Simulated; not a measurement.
# Zr3Mn: one candidate structure

Where does Zr3Mn go from the start given, structure listed in a database for this formula (Pm-3m, No. 221)?

Method: DFT PBE, scalar-relativistic, plane waves, PAW.

## Step 1: Starting point

The structure is cubic, space group Pm-3m (No. 221). The conventional cell has a = 4.373 Å, b = 4.373 Å, c = 4.373 Å, α = 90.00°, β = 90.00°, γ = 90.00°. Zr (site symmetry 4/mmm) has 8 Zr at 3.09 Å and 4 Mn at 3.09 Å as nearest neighbours. Around Mn (site symmetry m-3m) lie 12 Zr at 3.09 Å.

As a file:

```cif
data_structure
_symmetry_space_group_name_H-M 'Pm-3m'
_symmetry_Int_Tables_number 221
_cell_length_a 4.3732
_cell_length_b 4.3732
_cell_length_c 4.3732
_cell_angle_alpha 90.000
_cell_angle_beta 90.000
_cell_angle_gamma 90.000
_cell_volume 83.64
loop_
_atom_site_label
_atom_site_type_symbol
_atom_site_symmetry_multiplicity
_atom_site_Wyckoff_symbol
_atom_site_fract_x
_atom_site_fract_y
_atom_site_fract_z
_atom_site_occupancy
Zr1 Zr 3 c 0.00000 0.50000 0.50000 1
Mn1 Mn 1 a 0.00000 0.00000 0.00000 1
```

## Step 2: Probe: one point at the start

input.yaml reads:

```yaml
crystal:
  lattice:
    - [4.37322, 0.0, 0.0]
    - [0.0, 4.37322, 0.0]
    - [0.0, 0.0, 4.37322]
  atoms:
    - { symbol: Zr, position: [0.0, 0.5, 0.5] }
    - { symbol: Zr, position: [0.5, 0.0, 0.5] }
    - { symbol: Zr, position: [0.5, 0.5, 0.0] }
    - { symbol: Mn, position: [0.0, 0.0, 0.0], spin: 4.0 }
basis:
  ecutwfc: 420
kpoints:
  mp_grid: { grid: [4, 4, 4] }
hamiltonian:
  xc: pbe
scf:
  occupations: { method: gaussian, width: 0.1 }
  lower_state_search: "off"
output:
  forces: true
  stress: true
  eigenvalues: true
  populations: true
magnetization:
  spin_polarized: true
```

Command:

```console
dft run input.yaml --threads 1 --pin off --max-ram 2560MiB --backend cpu --events-out ev --progress --plain --runs-dir out
```

Output, cut to the lines that bear on the results:

```text
[...]
SCF converged after 14 iterations
an eigenvalue changed by more than its tolerance at an iteration that met the thresholds in force, so the SCF went on 1 time: the last check found none over its tolerance
Magnetization: 2.9945 μB (26.9972 up, 24.0028 down)
Absolute magnetization: 4.2419 μB (∫|ρ↑−ρ↓|, with the PAW one-centre terms)
Spin contamination: 0.7730 ħ² per cell (⟨S²⟩ above its minimum at these occupations)
Per-site moments (μB) at R_I (Å): [(-0.13806818269695115, 1.2755875760185111), (-0.13806818269695023, 1.2755875760185111), (-0.1380681826969516, 1.2755875760185111), (3.4920464869934524, 1.2755875760185111)]
Free energy (F): -16449.726694 eV
[...]
E sigma→0 (E₀):  -16449.703220 eV
Entropy (-TS):   -0.046948 eV (-11.737 meV/atom)
Fermi energy:    14.105514 eV
[...]
--- Forces (eV/Å), atoms counted from 1 ---
  atom   1  Zr     0.00000000    -0.00000000     0.00000000
  atom   2  Zr     0.00000000    -0.00000000     0.00000000
  atom   3  Zr     0.00000000     0.00000000     0.00000000
  atom   4  Mn    -0.00000000    -0.00000000     0.00000000
[...]
--- Stress (GPa, compression-positive) ---
        0.123996      -0.000000       0.000000
        0.000000       0.123996       0.000000
        0.000000       0.000000       0.123996
  P = ⅓ Tr σ = 0.1240 GPa (1.240 kbar)
--- Band table (eV; the first three rows and the last of 20) ---
[...]
--- Löwdin populations: 4 sites ---
  site symbol       q [e]    m [muB]
     0     Zr     12.0488    -0.2088
     1     Zr     12.0488    -0.2088
     2     Zr     12.0488    -0.2088
     3     Mn     14.4295     3.5852
  spilling = 0.008314 (of n_electrons = 51.000000)
```

Run time: 8 s. Hardware: 1 thread of Arm Neoverse V1, shared host; peak memory 0.37 GiB.

Site by site:

| atom | moment in the atom's sphere (μB) | Löwdin electrons |
| --- | --- | --- |
| Zr1 | -0.14 | 12.05 |
| Zr2 | -0.14 | 12.05 |
| Zr3 | -0.14 | 12.05 |
| Mn4 | 3.49 | 14.43 |

The Löwdin counts miss 0.42 of the 51 electrons, which the atomic orbitals do not span, so they are no charges.

Read-out: pressure 0.1 GPa, largest force 0.00 eV/Å, gap on this mesh none (metal). The gap decides the next run's mesh: 10×10×10 points.

## Step 3: Relaxing cell and atoms

input.yaml reads:

```yaml
crystal:
  lattice:
    - [4.37322, 0.0, 0.0]
    - [0.0, 4.37322, 0.0]
    - [0.0, 0.0, 4.37322]
  atoms:
    - { symbol: Zr, position: [0.0, 0.5, 0.5], spin: -0.15 }
    - { symbol: Zr, position: [0.5, 0.0, 0.5], spin: -0.15 }
    - { symbol: Zr, position: [0.5, 0.5, 0.0], spin: -0.15 }
    - { symbol: Mn, position: [0.0, 0.0, 0.0], spin: 3.84 }
basis:
  ecutwfc: 420
kpoints:
  mp_grid: { grid: [10, 10, 10] }
hamiltonian:
  xc: pbe
scf:
  occupations: { method: gaussian, width: 0.1 }
output:
  forces: true
  stress: true
  eigenvalues: true
  populations: true
  write_density: true
  write_potential: true
  elf: true
  volumetric_format: npy
magnetization:
  spin_polarized: true
relax:
  adjacent_minimum: "off"
  f_tol: 0.01
  max_steps: 80
  cell: { stress_tol: 0.05 }
```

Command:

```console
dft run input.yaml --threads 1 --pin off --max-ram 2560MiB --backend cpu --events-out ev --progress --plain --runs-dir out
```

Output:

```text
Warning: RAYON_NUM_THREADS=1 ignored (pool sized by the plan → 1); use --threads N
Engine: dft, aarch64-unknown-linux-gnu
Pseudopotentials: kind: paw
Pseudopotential: Zr, paw, valence charge 12, recommended cutoff 420 eV (normal), Zr.paw
Pseudopotential: Mn, paw, valence charge 15, recommended cutoff 420 eV (normal), Mn.paw
Functional definition: PBE
  parameter kappa = 0.804
  parameter beta = 0.06672455060314922
  exchange = pbe_x(kappa = kappa, mu = beta*pi^2/3)
  correlation = pbe_c(beta = beta)
Crystal: 4 atoms, lattice volume = 83.638 Å³
Basis set: ecut = 420 eV, 1647 PW (Γ), exchange–correlation on 60×60×60 points (8 copies of the dense FFT grid, shifted against one another)
Bands: 34, of which v1, the nominal top of the filled ones, is band 26 counted from 1 (25 counted from 0)
Symmetry: 48 space group operations
Space group: Pm-3m (ITA 221), of the structure as read, at distance tolerance 4.4e-5 Å
Magnetic group: BNS 221.92 (UNI 1594), of the structure as read, at distance tolerance 4.4e-5 Å
k-points: 56 of 1000
Non-local potential: Zr, projectors of the file, l = 0: 3, l = 1: 2, l = 2: 2, l = 3: 2
Non-local potential: Mn, projectors of the file, l = 0: 3, l = 1: 2, l = 2: 3, l = 3: 1
PAW form: soft (Blöchl's): semilocal exchange-correlation on the pseudo side does not see the compensation charge
PAW one-centre angular grid: Zr, 590 points (default); XC on 64 Gauss nodes
PAW one-centre angular grid: Mn, 590 points (default); XC on 64 Gauss nodes
Initial density: superposition of atomic densities (chi_scale 0.1, normalization cell)
Starting moments: Σ|m| = 4.29 μB on 4 of 4 sites
Initial wavefunctions: pseudopotential atomic-orbital guess
Functional: x = pbe(κ = 0.804, μ = 0.2195149727645171), c = pbe(β = 0.06672455060314922)
iter 1 solved again at ethr=2.12e-3 eV; its pass at ethr=3.10e-3 eV (dr2=1.08e0 eV) is discarded
SCF iter   1: F=—  HF=-16449.899871 eV  |F-HF|=—  |Δ(HF+E_count)|=         —  Δρ=1.97e-2 (↑1.97e-2 ↓1.52e-2)  dr2=1.08e0  dr2_m=1.85e-2  M=3.432 μB ∫|m|=4.162 μB  β_m=0.30  ethr=2.12e-3  ⟨swp⟩=1.0  Hψ=16612  notcnv=0
Mixer restart at iter 1: flushing history
preconditioner: auto → Kerker (q_TF=auto, 2.512 Å⁻¹)  [metal: Δε(μ)=0.006 eV  Ē_g=3.782 eV  σ=0.100 eV  W_gap=0.03  n_scr=26 (ndim 8)  ℏωp=17.7 eV  f_vac=0.000  D(μ)=6.54/eV (n_scr^D=80)]
spin=Collinear: Kerker preconditioning applied to the charge; magnetization (m = ρ↑ − ρ↓) channel mixes plain (no charge-response kernel on spin).
SCF iter   2: F=—  HF=-16449.636949 eV  |F-HF|=—  |Δ(HF+E_count)|=   2.63e-1  Δρ=1.07e-2 (↑1.03e-2 ↓1.07e-2)  dr2=4.36e-1  dr2_m=4.15e-3  M=3.471 μB ∫|m|=4.181 μB  β_m=0.44  ethr=2.12e-3  ⟨swp⟩=2.1  Hψ=5252  notcnv=0
SCF iter   3: F=—  HF=-16449.682671 eV  |F-HF|=—  |Δ(HF+E_count)|=   4.57e-2  Δρ=5.60e-3 (↑5.33e-3 ↓5.60e-3)  dr2=1.17e-1  dr2_m=1.41e-3  M=3.471 μB ∫|m|=4.156 μB  β_m=0.60  ethr=8.54e-4  ⟨swp⟩=2.3  Hψ=6132  notcnv=0  defer=84
SCF iter   4: F=—  HF=-16449.765184 eV  |F-HF|=—  |Δ(HF+E_count)|=         —  Δρ=3.71e-3 (↑1.66e-3 ↓3.71e-3)  dr2=1.51e-2  dr2_m=3.92e-3  M=3.448 μB ∫|m|=4.094 μB  β_m=0.60  ethr=2.30e-4  ⟨swp⟩=2.3  Hψ=6755  notcnv=0  defer=98
Mixer restart at iter 4: flushing history
SCF iter   5: F=—  HF=-16449.766782 eV  |F-HF|=—  |Δ(HF+E_count)|=   1.60e-3  Δρ=2.08e-3 (↑2.08e-3 ↓1.78e-3)  dr2=2.42e-3  dr2_m=2.32e-3  M=3.440 μB ∫|m|=4.081 μB  β_m=0.80  ethr=2.96e-5  ⟨swp⟩=1.9  Hψ=4980  notcnv=0  defer=99
SCF iter   6: F=—  HF=-16449.766958 eV  |F-HF|=—  |Δ(HF+E_count)|=   1.76e-4  Δρ=1.50e-3 (↑1.50e-3 ↓3.65e-4)  dr2=2.38e-3  dr2_m=2.98e-4  M=3.461 μB ∫|m|=4.084 μB  β_m=0.66  ethr=4.74e-6  ⟨swp⟩=2.0  Hψ=7399  notcnv=0  defer=133
SCF iter   7: F=—  HF=-16449.766123 eV  |F-HF|=—  |Δ(HF+E_count)|=   8.35e-4  Δρ=4.16e-4 (↑3.81e-4 ↓4.16e-4)  dr2=4.82e-4  dr2_m=5.49e-6  M=3.457 μB ∫|m|=4.080 μB  β_m=0.83  ethr=4.67e-6  ⟨swp⟩=2.0  Hψ=6843  notcnv=0  defer=99
SCF iter   8: F=—  HF=-16449.766322 eV  |F-HF|=—  |Δ(HF+E_count)|=   1.99e-4  Δρ=9.84e-5 (↑9.74e-5 ↓9.84e-5)  dr2=1.92e-5  dr2_m=5.18e-6  M=3.468 μB ∫|m|=4.084 μB  β_m=0.91  ethr=9.45e-7  ⟨swp⟩=2.0  Hψ=4961  notcnv=0  defer=103
SCF iter   9: F=—  HF=-16449.766328 eV  |F-HF|=—  |Δ(HF+E_count)|=   6.11e-6  Δρ=3.86e-5 (↑3.60e-5 ↓3.86e-5)  dr2=3.82e-6  dr2_m=3.05e-7  M=3.472 μB ∫|m|=4.083 μB  β_m=0.95  ethr=3.76e-8  ⟨swp⟩=2.0  Hψ=4861  notcnv=0  defer=104
SCF iter  10: F=—  HF=-16449.766328 eV  |F-HF|=—  |Δ(HF+E_count)|=   1.15e-7  Δρ=1.16e-5 (↑7.71e-6 ↓1.16e-5)  dr2=1.30e-7  dr2_m=5.00e-8  M=3.474 μB ∫|m|=4.083 μB  β_m=0.98  ethr=7.48e-9  ⟨swp⟩=2.0  Hψ=4713  notcnv=0  defer=103
SCF iter  11: F=—  HF=-16449.766328 eV  |F-HF|=—  |Δ(HF+E_count)|=   1.04e-7  Δρ=3.54e-6 (↑3.54e-6 ↓2.60e-6)  dr2=1.94e-9  dr2_m=6.70e-9  M=3.475 μB ∫|m|=4.083 μB  β_m=0.99  ethr=2.55e-10  ⟨swp⟩=2.3  Hψ=5443  notcnv=0  defer=103
SCF iter  12: F=-16449.766328 eV  HF=-16449.766328 eV  |F-HF|=6.54e-9  |Δ(HF+E_count)|=   7.54e-9  Δρ=1.75e-6 (↑8.45e-7 ↓1.75e-6)  dr2=7.54e-9  dr2_m=2.69e-10  M=3.475 μB ∫|m|=4.083 μB  ethr=3.81e-12  ⟨swp⟩=7.3  Hψ=20930  notcnv=0
SCF 1 converged in 12 iterations: F = -16449.766328 eV  dr2 = 7.54e-9
relax step   1: F+E_penalty+E_count = -16449.76632826 eV  Δ(F+E_penalty+E_count) = +0.000e0 eV  max|allowed force component| = 2.708e-29 eV/Å  Δτ_max = 0.0000 Å  P = -0.252 GPa  Ω = 83.638 Å³  (12 SCF iters, dr2 threshold 1.00e-7 eV, accepted)
[... 15 lines left out ...]
relax step   2: F+E_penalty+E_count = -16449.76638005 eV  Δ(F+E_penalty+E_count) = -5.179e-5 eV  max|allowed force component| = 2.104e-29 eV/Å  Δτ_max = 0.0000 Å  P = +0.270 GPa  Ω = 83.144 Å³  energy of the carried Pulay correction = +7.634e-5 eV  (8 SCF iters, dr2 threshold 1.58e-7 eV, rejected (line search))
[... 17 lines left out ...]
relax step   3: F+E_penalty+E_count = -16449.76655386 eV  Δ(F+E_penalty+E_count) = -2.256e-4 eV  max|allowed force component| = 2.958e-30 eV/Å  Δτ_max = 0.0000 Å  P = -0.001 GPa  Ω = 83.399 Å³  energy of the carried Pulay correction = +3.687e-5 eV  (13 SCF iters, accepted)
[... 13 lines left out ...]
relax step   4: F+E_penalty+E_count = -16449.76651732 eV  Δ(F+E_penalty+E_count) = +3.655e-5 eV  max|allowed force component| = 3.944e-30 eV/Å  Δτ_max = 0.0000 Å  P = -0.001 GPa  Ω = 83.399 Å³  stress off target by 1.19e-3 GPa  SCF on the basis re-selected at this cell (its energy is not comparable with the rows above)  (9 SCF iters)
basis re-selected at this cell: Δ(F+E_penalty+E_count) = +3.655e-5 eV, ΔP = -0.000 GPa vs the last step (what re-selecting the basis moved, of the pressure what is left beyond the Pulay correction that the steps carried, after the strain that the cell walked since its last selection, with what the two solves' SCF thresholds leave and, on support functions, any second-order correction that the steps lacked; it is no measure of the basis error at this ecutwfc). This SCF's stress stands 1.19e-3 GPa from its target on what of the cell is left free (relax.cell.stress_tol is 5.00e-2 GPa) and its largest allowed force component is 3.94e-30 eV/Å (relax.f_tol is 1.00e-2 eV/Å): within both
SCF converged after 9 iterations
Magnetization: 3.4665 μB (27.2333 up, 23.7667 down)
Absolute magnetization: 4.0719 μB (∫|ρ↑−ρ↓|, with the PAW one-centre terms)
Spin contamination: 0.5766 ħ² per cell (⟨S²⟩ above its minimum at these occupations)
Per-site moments (μB) at R_I (Å): [(-0.0492034329848825, 1.274371695575015), (-0.049203432984882625, 1.274371695575015), (-0.049203432984883146, 1.274371695575015), (3.600067187069049, 1.274371695575015)]
Free energy (F): -16449.766517 eV
Harris-Foulkes:  -16449.766517 eV  (|F-HF|=7.28e-12)
Internal energy: -16449.733635 eV  (E = F + TS)
E sigma→0 (E₀):  -16449.750076 eV
Entropy (-TS):   -0.032882 eV (-8.221 meV/atom)
Fermi energy:    14.164794 eV
--- Per-component energies (eV) ---
  E_band       = -526.625582
  E_kinetic    = 1300.239300
  E_local      = -4020.841719  (includes V_loc(G=0)·N_el)
  E_nonlocal   = 487.735945
  E_hartree    = 1482.852298
  E_xc         = -597.247201
  E_vxc        = -716.421575  (∫ρ·V_xc dr)
  E_paw        = -10164.453553  (= ΣΔE_a)
  E_vpaw       = -543.042250  (= ΣTr[D̂ρ^β])
  E_aug_tail   = 0.000063  (compensation charges beyond the density's cutoff)
  E_ewald      = -4938.018768
  E_smearing   = -0.032882  (= −TS)
  E_closure    = 0.000000  (closes the sum)
  Σ components = -16449.766517   (vs F -16449.766517, Δ=0.00e0)
--- Forces (eV/Å), atoms counted from 1 ---
  atom   1  Zr    -0.00000000     0.00000000    -0.00000000
  atom   2  Zr     0.00000000     0.00000000    -0.00000000
  atom   3  Zr     0.00000000    -0.00000000     0.00000000
  atom   4  Mn     0.00000000     0.00000000     0.00000000
  max |Σ_I F_I| component: 9.47e-30 eV/Å
--- Stress (GPa, compression-positive) ---
       -0.001193      -0.000000       0.000000
       -0.000000      -0.001193       0.000000
        0.000000      -0.000000      -0.001193
  P = ⅓ Tr σ = -0.0012 GPa (-0.012 kbar)
--- Band table (eV; the first three rows and the last of 112) ---
  k-point 0 ↑: bands = ["-66.7666", "-35.4912", "-35.4912", "-35.4912", "-34.3877", "-34.1714", "-34.1714", "-12.7978", "-12.7978", "-12.7978", "-12.2200", "-12.2200", "-12.2200", "-11.9203", "-11.9203", "-11.9203", "8.1456", "10.5598", "10.7313", "10.7313", "11.1650", "11.1650", "11.1650", "13.5330", "13.5330", "13.5330", "14.3104", "14.3104", "16.7529", "16.7529", "16.7529", "17.4220", "17.4220", "17.4220"]
[... 3 lines left out ...]
--- Relaxed structure (3 steps of the walk, 2 accepted, 1 SCFs on fresh bases) ---
  F+E_penalty+E_count = -16449.76651732 eV   max|allowed force component| = 3.944e-30 eV/Å   (the final SCF, on the basis selected at the relaxed cell)
  cell:  # Å, volume = 83.3991 Å³
    - [4.369051479725051, 1.2839532962581572e-34, 0.0]
    - [6.419766481290786e-35, 4.369051479725051, 0.0]
    - [0.0, 0.0, 4.369051479725051]
  atoms:
    - { symbol: Zr, position: [1.8566360058655437e-47, 0.5, 0.5] }
    - { symbol: Zr, position: [0.5, 4.169512947743825e-49, 0.5] }
    - { symbol: Zr, position: [0.5, 0.5, 6.2583429672744754e-49] }
    - { symbol: Mn, position: [-4.65203493900736e-47, -7.092788696244405e-48, -2.0861143224248246e-49] }
--- Löwdin populations: 4 sites ---
  site symbol       q [e]    m [muB]
     0     Zr     12.0633    -0.0845
     1     Zr     12.0633    -0.0845
     2     Zr     12.0633    -0.0845
     3     Mn     14.4065     3.6949
  spilling = 0.007912 (of n_electrons = 51.000000)
```

Wall time 1.9 min (1 thread of Arm Neoverse V1, shared host); peak memory 0.54 GiB.

Relaxation path:

| step | E - E(step 1) (eV/cell) | largest force component (eV/Å) | pressure (GPa) | volume (Å³) |
| --- | --- | --- | --- | --- |
| 1 | 0.0000 | 0.0000 | -0.25 | 83.64 |
| 2 | -0.0001 | 0.0000 | 0.27 | 83.14 |
| 3 | -0.0002 | 0.0000 | 0.00 | 83.40 |
| 4 | -0.0002 | 0.0000 | 0.00 | 83.40 |

Step 1 is the start. Step 4 repeats the geometry before it on a plane-wave basis chosen anew for that cell, so its energy need not be comparable with the rows above. Step 2 was tried and not accepted.

|  | before | after | change |
| --- | --- | --- | --- |
| a (Å) | 4.373 | 4.369 | -0.1 % |
| b (Å) | 4.373 | 4.369 | -0.1 % |
| c (Å) | 4.373 | 4.369 | -0.1 % |
| volume (Å³/atom) | 20.91 | 20.85 | -0.3 % |
| shortest distance (Å) | 3.092 | 3.089 | -0.1 % |
| space group (0.01 Å) | Pm-3m | Pm-3m | same |

The run keeps the 48 symmetry operations of the start, so it could not have lowered the symmetry.

Site by site:

| atom | moment in the atom's sphere (μB) | Löwdin electrons |
| --- | --- | --- |
| Zr1 | -0.05 | 12.06 |
| Zr2 | -0.05 | 12.06 |
| Zr3 | -0.05 | 12.06 |
| Mn4 | 3.60 | 14.41 |

The Löwdin counts miss 0.40 of the 51 electrons, which the atomic orbitals do not span, so they are no charges.

Density in a lattice plane of the grid's cell (edges 4.37 and 4.37 Å, at 0.000 of the third edge), which holds Zr and Mn.

Ten even steps from ' ' (0.13 e/Å³) to '@' (28.45 e/Å³):
```
##**--..                                  ..--**
--::..                                      ..::
..                                              
                                                
                                                
                                                
                                                
                    ..........                  
                  ..............                
                  ......  ......                
                  ..............                
                    ..........                  
                                                
                                                
                                                
                                                
..                                              
--::..                                      ..::
##**--..                                  ..--**
@@%%==::                                  ::==%%
```
Columns run along the first of these edges and rows up along the second, over one cell in 24 and 20 even steps from the bottom left corner. Atoms in the plane (fractional): Zr at (0.50, 0.50), Mn at (1.00, 1.00).

ELF in the same plane.

Values, 12 rows by 12 columns:
```
0.78 0.63 0.27 0.20 0.42 0.50 0.49 0.50 0.42 0.20 0.27 0.63
0.36 0.27 0.18 0.29 0.33 0.23 0.19 0.23 0.33 0.29 0.18 0.27
0.18 0.20 0.29 0.27 0.17 0.17 0.21 0.17 0.17 0.27 0.29 0.20
0.42 0.42 0.33 0.17 0.31 0.64 0.72 0.64 0.31 0.17 0.33 0.42
0.58 0.50 0.23 0.17 0.64 0.76 0.57 0.76 0.64 0.17 0.23 0.50
0.61 0.49 0.19 0.21 0.72 0.57 0.00 0.57 0.72 0.21 0.19 0.49
0.58 0.50 0.23 0.17 0.64 0.76 0.57 0.76 0.64 0.17 0.23 0.50
0.42 0.42 0.33 0.17 0.31 0.64 0.72 0.64 0.31 0.17 0.33 0.42
0.18 0.20 0.29 0.27 0.17 0.17 0.21 0.17 0.17 0.27 0.29 0.20
0.36 0.27 0.18 0.29 0.33 0.23 0.19 0.23 0.33 0.29 0.18 0.27
0.78 0.63 0.27 0.20 0.42 0.50 0.49 0.50 0.42 0.20 0.27 0.63
0.90 0.78 0.36 0.18 0.42 0.58 0.61 0.58 0.42 0.18 0.36 0.78
```
Columns run along the first of these edges and rows up along the second, over one cell in 12 and 12 even steps from the bottom left corner. Atoms in the plane (fractional): Zr at (0.50, 0.50), Mn at (1.00, 1.00).

Both are smooth fields of the valence electrons: close to the nuclei they are not physical.

Spin density (up less down) in a lattice plane of the grid's cell (edges 4.37 and 4.37 Å, at 0.000 of the third edge), which holds Zr and Mn.

Ten even steps from '0' (-0.02 e/Å³) to '9' (7.04 e/Å³):
```
753100000000000000000135
321000000000000000000012
100000000000000000000000
000000000000000000000000
000000000000000000000000
000000000000000000000000
000000000000000000000000
000000000000000000000000
000000000000000000000000
000000000000000000000000
000000000000000000000000
000000000000000000000000
000000000000000000000000
000000000000000000000000
000000000000000000000000
000000000000000000000000
100000000000000000000000
321000000000000000000012
753100000000000000000135
984200000000000000000248
```
Columns run along the first of these edges and rows up along the second, over one cell in 24 and 20 even steps from the bottom left corner. Atoms in the plane (fractional): Zr at (0.50, 0.50), Mn at (1.00, 1.00).

The highest ELF values outside the cores: 0.67 between the atoms, 2.2 Å from Zr.

(Part 1 of 2 ends here.)
